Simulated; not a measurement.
**C4H12AlN: one molecule under many settings**

How do the results and run time of C4H12AlN respond when the settings are drawn wide?

The runs use an electronic-structure code, Gaussian basis; the settings change from run to run.

1 further run of the same task is left out (it didn't finish). Runs told in other sessions of the task aren't counted.

## 1. The relaxed structure

An earlier PBE0-D4 in a triple-zeta def2 set relaxation fixed the geometry.

18 atoms, charge 0, spin multiplicity 1.

Atoms are counted from 1 here; the program's logs count them from 0.

Bond lengths: C1–C2 1.532 Å, C1–H7 1.094 Å, C1–H8 1.095 Å, C1–H9 1.093 Å, C2–Al3 1.965 Å, C2–H10 1.098 Å, C2–H11 1.096 Å, Al3–N4 1.776 Å, Al3–C5 1.965 Å, N4–H12 1.007 Å, N4–H13 1.007 Å, C5–C6 1.529 Å, C5–H14 1.099 Å, C5–H15 1.097 Å, C6–H16 1.095 Å, C6–H17 1.094 Å, C6–H18 1.094 Å. Angles: C2–C1–H7 111.8°, C2–C1–H8 112.2°, C2–C1–H9 111.8°, H7–C1–H8 106.9°, H7–C1–H9 106.9°, H8–C1–H9 107.0°, C1–C2–Al3 114.9°, C1–C2–H10 109.1°, C1–C2–H11 109.8°, Al3–C2–H10 108.4°, Al3–C2–H11 108.9°, H10–C2–H11 105.2°, C2–Al3–N4 118.2°, C2–Al3–C5 124.2°, N4–Al3–C5 117.5°, Al3–N4–H12 125.3°, Al3–N4–H13 124.9°, H12–N4–H13 109.9° and more.

## 2. B2GP-PLYP/def2-TZVPD

This run has coordinates scaled by 1.12, density fitting with cc-pVTZ-jkfit, relativity set to scalar, high accuracy.

in.yaml reads:

```yaml
crystal:
  periodic: [false, false, false]
  atoms:
    - {symbol: C, position_ang: [-2.266795, -1.127105, -0.453596]}
    - {symbol: C, position_ang: [-1.674155, -0.265108, 0.907074]}
    - {symbol: Al, position_ang: [0.079072, 1.004938, 0.509646]}
    - {symbol: N, position_ang: [-0.082689, 2.960365, 0.833149]}
    - {symbol: C, position_ang: [2.017531, 0.249472, -0.209630]}
    - {symbol: C, position_ang: [2.028923, -1.346030, -0.832164]}
    - {symbol: H, position_ang: [-2.627169, -0.371777, -1.348872]}
    - {symbol: H, position_ang: [-3.230565, -1.830813, -0.172360]}
    - {symbol: H, position_ang: [-1.412983, -1.863829, -0.931186]}
    - {symbol: H, position_ang: [-1.380201, -1.064891, 1.793992]}
    - {symbol: H, position_ang: [-2.568537, 0.429197, 1.382633]}
    - {symbol: H, position_ang: [0.734890, 3.718874, 0.663283]}
    - {symbol: H, position_ang: [-1.006373, 3.474402, 1.227010]}
    - {symbol: H, position_ang: [2.805968, 0.329386, 0.732108]}
    - {symbol: H, position_ang: [2.458207, 1.032923, -1.047513]}
    - {symbol: H, position_ang: [3.155850, -1.718214, -1.139670]}
    - {symbol: H, position_ang: [1.333365, -1.445262, -1.835527]}
    - {symbol: H, position_ang: [1.593324, -2.153875, -0.020363]}
basis:
  gaussian: {orbitals: def2-TZVPD, fitting: {mean_field: cc-pVTZ-jkfit}}
hamiltonian: {xc: {name: B2GP-PLYP}, pseudopotentials: {relativity: scalar}}
accuracy: high
output: {forces: true}
```

Run with:

```console
$ dft run in.yaml --threads 4 --pin off --events-out ev --progress --plain --max-ram 11315MiB
```

The program printed:

```text
Functional definition: B2GP-PLYP
  name "B2GP-PLYP"
  cite "Karton, Tarnopolsky, Lamère, Schatz & Martin, J. Phys. Chem. A 112, 12868 (2008) doi:10.1021/jp801805p"
  cite "Becke, Phys. Rev. A 38, 3098 (1988) doi:10.1103/PhysRevA.38.3098"
  cite "Lee, Yang & Parr, Phys. Rev. B 37, 785 (1988) doi:10.1103/PhysRevB.37.785"
  parameter a = 0.65
  parameter c = 0.36
  exchange = (1 - a)*b88_x + a*exact_x
  correlation = (1 - c)*lyp_c + c*(mp2_os + mp2_ss)
876 factors; integrals over basis functions are off by at most 5.1e-1 eV
mean field evaluation 1: about -12411.9040 eV, gradient 6.0e1 eV
mean field evaluation 2: about -12411.9029 eV, gradient 6.0e1 eV
mean field evaluation 4: about -12420.2297 eV, gradient 6.5e0 eV
mean field evaluation 8: about -12420.3352 eV, gradient 9.2e-2 eV
mean field evaluation 16: about -12420.3353 eV, gradient 1.7e-5 eV
mean field -12420.33527630 eV, -456.4389025985 hartree, gradient 4.7e-8 eV, S^2 0.000000; 0 other end points of the search recorded, 0 dependent functions left out
10 core orbitals not correlated: weight in the atoms' cores, before any rotation towards them, 1.000 or more for the frozen orbitals, at most 0.000 for the correlated occupied ones
reference -12420.33530751 eV, -456.4389037452 hartree; 18, 18 occupied and 308, 308 virtual orbitals, 876 factors
second order -32.05207430 eV of doubles, -0.00000000 eV of singles
the calculation of the forces begins
Total energy: -12431.87405425 eV, -456.8629448669 hartree
Relativity: scalar
Atom 0 at    -2.266795    -1.127105    -0.453596 Å, force    -0.164411    -0.253113    -0.441684 eV/Å
Atom 1 at    -1.674155    -0.265108     0.907074 Å, force    -0.833848    -0.498767     0.590917 eV/Å
Atom 2 at     0.079072     1.004938     0.509646 Å, force    -0.116021     0.970592     0.079540 eV/Å
Atom 3 at    -0.082689     2.960365     0.833149 Å, force    -0.086777     0.996843     0.201358 eV/Å
Atom 4 at     2.017531     0.249472    -0.209630 Å, force     1.187590     0.083498    -0.129046 eV/Å
Atom 5 at     2.028923    -1.346030    -0.832164 Å, force    -0.074042    -0.475131    -0.179839 eV/Å
Atom 6 at    -2.627169    -0.371777    -1.348872 Å, force     0.979998    -1.890225     2.442261 eV/Å
Atom 7 at    -3.230565    -1.830813    -0.172360 Å, force     2.556285     1.902022    -0.615299 eV/Å
Atom 8 at    -1.412983    -1.863829    -0.931186 Å, force    -2.164114     1.985274     1.359599 eV/Å
Atom 9 at    -1.380201    -1.064891     1.793992 Å, force    -0.770250     1.965354    -2.351020 eV/Å
Atom 10 at    -2.568537     0.429197     1.382633 Å, force     2.232378    -1.822810    -1.320899 eV/Å
Atom 11 at     0.734890     3.718874     0.663283 Å, force    -2.801059    -2.547625     0.600546 eV/Å
Atom 12 at    -1.006373     3.474402     1.227010 Å, force     3.158446    -1.706760    -1.337748 eV/Å
Atom 13 at     2.805968     0.329386     0.732108 Å, force    -1.987339    -0.331956    -2.420835 eV/Å
Atom 14 at     2.458207     1.032923    -1.047513 Å, force    -1.133252    -2.110270     2.070272 eV/Å
Atom 15 at     3.155850    -1.718214    -1.139670 Å, force    -2.930706     1.108245     0.852690 eV/Å
Atom 16 at     1.333365    -1.445262    -1.835527 Å, force     1.808525     0.391533     2.655146 eV/Å
Atom 17 at     1.593324    -2.153875    -0.020363 Å, force     1.138598     2.233297    -2.055959 eV/Å
Dipole moment:     0.003511     0.050494     0.026214 e Å
```

Run time: 24 s. Hardware: 4 threads of Intel Xeon 6975P-C, shared host; peak memory 1.1 GiB.

Largest force 3.834 eV/Å, dipole 0.27 D.

## 3. r2SCAN50/pcseg-2

This run has charge +1, multiplicity 2, D3(BJ) dispersion.

in.yaml reads:

```yaml
crystal:
  periodic: [false, false, false]
  atoms:
    - {symbol: C, position_ang: [-2.023924, -1.006343, -0.404997]}
    - {symbol: C, position_ang: [-1.494781, -0.236704, 0.809887]}
    - {symbol: Al, position_ang: [0.070600, 0.897266, 0.455041]}
    - {symbol: N, position_ang: [-0.073829, 2.643183, 0.743883]}
    - {symbol: C, position_ang: [1.801367, 0.222743, -0.187169]}
    - {symbol: C, position_ang: [1.811539, -1.201813, -0.743004]}
    - {symbol: H, position_ang: [-2.345686, -0.331943, -1.204350]}
    - {symbol: H, position_ang: [-2.884433, -1.634655, -0.153892]}
    - {symbol: H, position_ang: [-1.261592, -1.664133, -0.831416]}
    - {symbol: H, position_ang: [-1.232322, -0.950796, 1.601779]}
    - {symbol: H, position_ang: [-2.293336, 0.383212, 1.234494]}
    - {symbol: H, position_ang: [0.656152, 3.320423, 0.592217]}
    - {symbol: H, position_ang: [-0.898548, 3.102145, 1.095544]}
    - {symbol: H, position_ang: [2.505328, 0.294094, 0.653668]}
    - {symbol: H, position_ang: [2.194828, 0.922253, -0.935279]}
    - {symbol: H, position_ang: [2.817723, -1.534120, -1.017562]}
    - {symbol: H, position_ang: [1.190504, -1.290412, -1.638863]}
    - {symbol: H, position_ang: [1.422611, -1.923103, -0.018181]}
basis:
  gaussian: {orbitals: pcseg-2}
total_charge: 1
magnetization: {spin_polarized: true, initial_magnetization: 1}
hamiltonian: {xc: {name: r2SCAN50}, dispersion: d3bj}
```

Launched as before.

The program printed:

```text
Warning: the engine holds no damping parameters fitted to this dispersion correction and functional, so the run takes those fitted to r2scan50 beside the three-body term, which d3bj leaves out (hamiltonian.dispersion, under Limitations)
Functional definition: r2SCAN50
  name "r2SCAN50"
  cite "Bursch, Neugebauer, Ehlert & Grimme, J. Chem. Phys. 156, 134105 (2022) doi:10.1063/5.0086040"
  cite "Furness, Kaplan, Ning, Perdew & Sun, J. Phys. Chem. Lett. 11, 8208 (2020) doi:10.1021/acs.jpclett.0c02405"
  cite "Furness, Kaplan, Ning, Perdew & Sun, J. Phys. Chem. Lett. 11, 9248 (2020) doi:10.1021/acs.jpclett.0c03077"
  parent r2scan
  parameter a = 0.5
  parameter k0 = 0.174
  parameter k1 = 0.065
  parameter a1 = 4.9479
  exchange = (1 - a)*r2scan_x(k0 = k0, k1 = k1, a1 = a1) + a*exact_x
  correlation = r2scan_c
1833 factors; their error is unknown
mean field evaluation 1: about -12402.8665 eV, gradient 6.4e1 eV
mean field evaluation 2: about -12405.2585 eV, gradient 5.7e1 eV
mean field evaluation 4: about -12419.9331 eV, gradient 2.5e0 eV
mean field evaluation 8: about -12419.9796 eV, gradient 1.1e-1 eV
mean field evaluation 16: about -12420.0909 eV, gradient 2.0e-3 eV
mean field evaluation 32: about -12419.8760 eV, gradient 1.2e0 eV
mean field -12420.09086384 eV, -456.4299206061 hartree, gradient 2.3e-5 eV, S^2 0.781794; 4 other end points of the search recorded, 0 dependent functions left out
reference -12420.09087721 eV, -456.4299210977 hartree; 28, 27 occupied and 324, 325 virtual orbitals, 1833 factors
Total energy: -12420.23312034 eV, -456.4351484362 hartree
```

It took 16 s on 4 threads of Intel Xeon 6975P-C, shared host; peak memory 1.6 GiB.

⟨S²⟩ 0.782.

## 4. RPA/x2c-TZVPPall

Options: charge -1, multiplicity 2, density fitting with cc-pVTZ-jkfit.

Edit in.yaml of step 3 so:

```diff
@@ -22,5 +22,6 @@
 basis:
-  gaussian: {orbitals: pcseg-2}
-total_charge: 1
+  gaussian: {orbitals: x2c-TZVPPall, fitting: {mean_field: cc-pVTZ-jkfit}}
+total_charge: -1
 magnetization: {spin_polarized: true, initial_magnetization: 1}
-hamiltonian: {xc: {name: r2SCAN50}, dispersion: d3bj}
+hamiltonian: {xc: {name: HF}}
+correlation: {method: rpa}
```

Same command.

The program printed:

```text
Functional definition: HF
  name "HF"
  cite "Fock, Z. Phys. 61, 126 (1930) doi:10.1007/BF01340294"
  parent pbe
  exchange = exact_x
  correlation = 0
876 factors; integrals over basis functions are off by at most 8.1e-1 eV
mean field evaluation 1: about -12386.2869 eV, gradient 3.1e1 eV
mean field evaluation 2: about -12390.4419 eV, gradient 1.5e1 eV
mean field evaluation 4: about -12391.6788 eV, gradient 9.9e-1 eV
mean field evaluation 8: about -12391.7059 eV, gradient 1.5e-1 eV
mean field evaluation 16: about -12391.9905 eV, gradient 2.2e-4 eV
mean field evaluation 32: about -12391.3877 eV, gradient 5.5e0 eV
mean field evaluation 64: about -12391.7021 eV, gradient 7.1e-4 eV
mean field -12391.99046150 eV, -455.3972498672 hartree, gradient 2.3e-6 eV, S^2 0.753203; 9 other end points of the search recorded, 0 dependent functions left out
10 core orbitals not correlated: weight in the atoms' cores, before any rotation towards them, 1.000 or more for the frozen orbitals, at most 0.000 for the correlated occupied ones
reference -12391.99046150 eV, -455.3972498672 hartree; 19, 18 occupied and 336, 337 virtual orbitals, 876 factors
Total energy: -12426.41140291 eV, -456.6621961327 hartree
Relativity: scalar
```

It took 30 s on 4 threads of Intel Xeon 6975P-C, shared host; peak memory 0.93 GiB.

⟨S²⟩ 0.753.

## 5. r2SCAN50/aug-pcseg-2

Options: charge -1, multiplicity 2, D3(BJ) dispersion.

Edit in.yaml of step 4 so:

```diff
@@ -22,6 +22,6 @@
 basis:
-  gaussian: {orbitals: x2c-TZVPPall, fitting: {mean_field: cc-pVTZ-jkfit}}
+  gaussian: {orbitals: aug-pcseg-2}
 total_charge: -1
 magnetization: {spin_polarized: true, initial_magnetization: 1}
-hamiltonian: {xc: {name: HF}}
-correlation: {method: rpa}
+hamiltonian: {xc: {name: r2SCAN50}, dispersion: d3bj}
+output: {forces: true}
```

Same command.

The program printed:

```text
Warning: the engine holds no damping parameters fitted to this dispersion correction and functional, so the run takes those fitted to r2scan50 beside the three-body term, which d3bj leaves out (hamiltonian.dispersion, under Limitations)
Functional definition: r2SCAN50
  name "r2SCAN50"
  cite "Bursch, Neugebauer, Ehlert & Grimme, J. Chem. Phys. 156, 134105 (2022) doi:10.1063/5.0086040"
  cite "Furness, Kaplan, Ning, Perdew & Sun, J. Phys. Chem. Lett. 11, 8208 (2020) doi:10.1021/acs.jpclett.0c02405"
  cite "Furness, Kaplan, Ning, Perdew & Sun, J. Phys. Chem. Lett. 11, 9248 (2020) doi:10.1021/acs.jpclett.0c03077"
  parent r2scan
  parameter a = 0.5
  parameter k0 = 0.174
  parameter k1 = 0.065
  parameter a1 = 4.9479
  exchange = (1 - a)*r2scan_x(k0 = k0, k1 = k1, a1 = a1) + a*exact_x
  correlation = r2scan_c
2254 factors; their error is unknown
mean field evaluation 1: about -12416.8112 eV, gradient 4.9e1 eV
mean field evaluation 2: about -12416.6510 eV, gradient 5.0e1 eV
mean field evaluation 4: about -12428.7403 eV, gradient 2.7e0 eV
mean field evaluation 8: about -12428.7915 eV, gradient 8.7e-2 eV
mean field evaluation 16: about -12428.8708 eV, gradient 5.2e-3 eV
mean field evaluation 32: about -12428.8708 eV, gradient 6.1e-5 eV
mean field evaluation 64: about -12428.6984 eV, gradient 5.3e-1 eV
a density is far from that of the atoms, so the factors are made again for it
3351 factors; integrals over basis functions are off by at most 1.1e-3 eV
mean field evaluation 96: about -12428.8713 eV, gradient 8.3e-6 eV
mean field -12428.87128629 eV, -456.7525951797 hartree, gradient 8.6e-7 eV, S^2 0.750101; 0 other end points of the search recorded, 0 dependent functions left out
the calculation of the forces begins
reference -12428.87136243 eV, -456.7525979778 hartree; 29, 28 occupied and 527, 528 virtual orbitals, 3351 factors
Total energy: -12429.01360556 eV, -456.7578253163 hartree
Atom 0 at    -2.023924    -1.006343    -0.404997 Å, force    -0.059913    -0.061621    -0.067403 eV/Å
Atom 1 at    -1.494781    -0.236704     0.809887 Å, force    -0.086987    -0.143263     0.072136 eV/Å
Atom 2 at     0.070600     0.897266     0.455041 Å, force    -0.034317     0.496110     0.066966 eV/Å
Atom 3 at    -0.073829     2.643183     0.743883 Å, force    -0.012023    -0.038517    -0.010957 eV/Å
Atom 4 at     1.801367     0.222743    -0.187169 Å, force     0.135965    -0.050974    -0.031870 eV/Å
Atom 5 at     1.811539    -1.201813    -0.743004 Å, force     0.039983    -0.089692    -0.043865 eV/Å
Atom 6 at    -2.345686    -0.331943    -1.204350 Å, force     0.110167    -0.202210     0.251268 eV/Å
Atom 7 at    -2.884433    -1.634655    -0.153892 Å, force     0.239884     0.183505    -0.079347 eV/Å
Atom 8 at    -1.261592    -1.664133    -0.831416 Å, force    -0.213332     0.202433     0.132048 eV/Å
Atom 9 at    -1.232322    -0.950796     1.601779 Å, force    -0.079123     0.182467    -0.210130 eV/Å
Atom 10 at    -2.293336     0.383212     1.234494 Å, force     0.268413    -0.162802    -0.148414 eV/Å
Atom 11 at     0.656152     3.320423     0.592217 Å, force    -0.320818    -0.261373     0.088747 eV/Å
Atom 12 at    -0.898548     3.102145     1.095544 Å, force     0.371008    -0.163160    -0.145293 eV/Å
Atom 13 at     2.505328     0.294094     0.653668 Å, force    -0.211581    -0.023745    -0.234778 eV/Å
Atom 14 at     2.194828     0.922253    -0.935279 Å, force    -0.136168    -0.204285     0.224412 eV/Å
Atom 15 at     2.817723    -1.534120    -1.017562 Å, force    -0.297112     0.087097     0.076243 eV/Å
Atom 16 at     1.190504    -1.290412    -1.638863 Å, force     0.177852     0.033135     0.268024 eV/Å
Atom 17 at     1.422611    -1.923103    -0.018181 Å, force     0.108104     0.216898    -0.207789 eV/Å
Dipole moment:    -0.172547    -2.809030    -0.945844 e Å
```

It took 5.8 min on 4 threads of Intel Xeon 6975P-C, shared host; peak memory 6.3 GiB.

Largest force 0.502 eV/Å, ⟨S²⟩ 0.750.

## 6. BHLYP/ANO-RCC-VTZP

Options: multiplicity 3, atoms shaken by 0.03 Å.

in.yaml reads:

```yaml
crystal:
  periodic: [false, false, false]
  atoms:
    - {symbol: C, position_ang: [-2.049423, -0.976419, -0.406933]}
    - {symbol: C, position_ang: [-1.490066, -0.285969, 0.872427]}
    - {symbol: Al, position_ang: [0.088085, 0.928039, 0.451248]}
    - {symbol: N, position_ang: [-0.120308, 2.631932, 0.725388]}
    - {symbol: C, position_ang: [1.832106, 0.218167, -0.253144]}
    - {symbol: C, position_ang: [1.818460, -1.155531, -0.723787]}
    - {symbol: H, position_ang: [-2.350320, -0.287922, -1.202555]}
    - {symbol: H, position_ang: [-2.805674, -1.636209, -0.143315]}
    - {symbol: H, position_ang: [-1.263327, -1.635787, -0.805609]}
    - {symbol: H, position_ang: [-1.250027, -1.008198, 1.621413]}
    - {symbol: H, position_ang: [-2.268152, 0.391288, 1.228634]}
    - {symbol: H, position_ang: [0.695959, 3.308117, 0.570027]}
    - {symbol: H, position_ang: [-0.865024, 3.085072, 1.105800]}
    - {symbol: H, position_ang: [2.509401, 0.296754, 0.617896]}
    - {symbol: H, position_ang: [2.187449, 0.959534, -0.975925]}
    - {symbol: H, position_ang: [2.835798, -1.515062, -1.043339]}
    - {symbol: H, position_ang: [1.211043, -1.321500, -1.654679]}
    - {symbol: H, position_ang: [1.419944, -1.940927, 0.001336]}
basis:
  gaussian: {orbitals: ANO-RCC-VTZP}
magnetization: {spin_polarized: true, initial_magnetization: 2}
hamiltonian: {xc: {name: BHLYP}}
output: {forces: true}
```

Same command.

The program printed:

```text
Functional definition: BHLYP
  name "BHLYP"
  cite "Becke, J. Chem. Phys. 98, 1372 (1993) doi:10.1063/1.464304"
  cite "Becke, Phys. Rev. A 38, 3098 (1988) doi:10.1103/PhysRevA.38.3098"
  cite "Lee, Yang & Parr, Phys. Rev. B 37, 785 (1988) doi:10.1103/PhysRevB.37.785"
  parameter a = 0.5
  exchange = (1 - a)*b88_x + a*exact_x
  correlation = lyp_c
2439 factors; their error is unknown
mean field evaluation 1: about -12425.5642 eV, gradient 5.7e1 eV
mean field evaluation 2: about -12423.0782 eV, gradient 6.0e1 eV
mean field evaluation 4: about -12439.7763 eV, gradient 3.4e0 eV
mean field evaluation 8: about -12439.8498 eV, gradient 2.3e-1 eV
mean field evaluation 16: about -12439.8622 eV, gradient 3.5e-3 eV
mean field evaluation 32: about -12439.8076 eV, gradient 1.8e-1 eV
mean field -12439.86224076 eV, -457.1565053065 hartree, gradient 4.9e-6 eV, S^2 2.024570; 6 other end points of the search recorded, 0 dependent functions left out
the calculation of the forces begins
reference -12439.86245990 eV, -457.1565133598 hartree; 29, 27 occupied and 323, 325 virtual orbitals, 2439 factors
Total energy: -12439.86245990 eV, -457.1565133598 hartree
Relativity: scalar
Atom 0 at    -2.049423    -0.976419    -0.406933 Å, force     3.028942     0.926137    -0.235131 eV/Å
Atom 1 at    -1.490066    -0.285969     0.872427 Å, force    -2.106193    -1.206179    -0.958998 eV/Å
Atom 2 at     0.088085     0.928039     0.451248 Å, force    -1.277746     0.951588    -2.266070 eV/Å
Atom 3 at    -0.120308     2.631932     0.725388 Å, force     4.528178     0.845179    -0.601257 eV/Å
Atom 4 at     1.832106     0.218167    -0.253144 Å, force     2.397166     0.177917     1.162653 eV/Å
Atom 5 at     1.818460    -1.155531    -0.723787 Å, force    -0.645705    -3.380614    -1.538122 eV/Å
Atom 6 at    -2.350320    -0.287922    -1.202555 Å, force     0.119139    -0.231934     0.588496 eV/Å
Atom 7 at    -2.805674    -1.636209    -0.143315 Å, force    -1.728055    -0.915302     0.688736 eV/Å
Atom 8 at    -1.263327    -1.635787    -0.805609 Å, force    -0.362023     0.418144    -0.101310 eV/Å
Atom 9 at    -1.250027    -1.008198     1.621413 Å, force     0.347098    -0.408832     0.490683 eV/Å
Atom 10 at    -2.268152     0.391288     1.228634 Å, force     0.691382     0.502213     0.219554 eV/Å
Atom 11 at     0.695959     3.308117     0.570027 Å, force    -2.072279    -1.467112     0.437877 eV/Å
Atom 12 at    -0.865024     3.085072     1.105800 Å, force    -2.091161     1.413927     1.078504 eV/Å
Atom 13 at     2.509401     0.296754     0.617896 Å, force    -0.387847     0.100850     0.098241 eV/Å
Atom 14 at     2.187449     0.959534    -0.975925 Å, force    -0.878194    -0.115761     0.141189 eV/Å
Atom 15 at     2.835798    -1.515062    -1.043339 Å, force    -0.764159     0.523199     0.561464 eV/Å
Atom 16 at     1.211043    -1.321500    -1.654679 Å, force     0.462005     0.512806     0.978148 eV/Å
Atom 17 at     1.419944    -1.940927     0.001336 Å, force     0.739452     1.353773    -0.744656 eV/Å
Dipole moment:     0.228720    -0.391581     0.479092 e Å
```

Run time: 45 s. Hardware: 4 threads of Intel Xeon 6975P-C, shared host; peak memory 3.2 GiB.

Largest force 4.645 eV/Å, dipole 3.17 D, ⟨S²⟩ 2.025.

(Continued in part 2 of 2.)
